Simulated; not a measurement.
TeAs under changes of volume

One of the cells (26.136 Å³/atom); the others are scaled copies at fixed shape and fractional positions:

```
CELL_PARAMETERS angstrom
0.00000 2.96767 2.96767
2.96767 0.00000 2.96767
2.96767 2.96767 0.00000
ATOMIC_POSITIONS crystal
Te 0.50000 0.50000 0.50000
As 0.00000 0.00000 0.00000
```

The cell comes from a database or a generator and needn't be the stable form of this composition.

| Quantity | Value |
| --- | --- |
| Program | unnamed code |
| Functional | PBE0 |
| Potentials or basis | built-in PAW |
| Cutoff | 420 eV (not typed: the program's choice for these potentials) |
| k mesh | 6 × 6 × 6 |
| Occupations | fermi-dirac, width 0.05 eV |
| Spin | no spin polarisation |

| volume (Å³/atom) | energy over the lowest point (meV/atom) | pressure (GPa) |
| --- | --- | --- |
| 24.568 | ? | ? |
| 25.091 | 0.00 | -0.6 |
| 25.614 | 4.50 | -2.1 |
| 26.136 | 13.47 | -3.4 |
| 26.659 | 26.41 | -4.5 |
| 27.182 | 42.88 | -5.5 |
| 27.705 | 62.47 | -6.4 |

Problem. What does the run at 24.568 Å³/atom give?

Solution. Energy over the lowest point 0.54 meV/atom; pressure 1.0 GPa.

Worked out: A Birch-Murnaghan fit of order 3 (a polynomial in V^(-2/3)) to the other rows has its minimum at 24.88 Å³/atom, just outside them, with B0 = V·E''(V) = 77 GPa and B' = 4.7. It gives 0.54 meV/atom at 24.568 Å³/atom, against the run's 0.54, and -dE/dV = 1.0 GPa, against 1.0.

Energies are extrapolated to zero smearing.

Caveats: the PAW data sets come from PBE, with cores solved anew for the run's functional, which leaves a small shift of forces and pressure; the thresholds are loose for stress.

Run times: 7 timed runs behind this (PBE0 single point; inputs of 2 atoms) took 16 to 27 s of wall time each (median 20 s), on one NVIDIA H100 GPU, with 2 threads of AMD EPYC 7R13 (Zen 3). The hosts were shared with other jobs. The program was a development build.
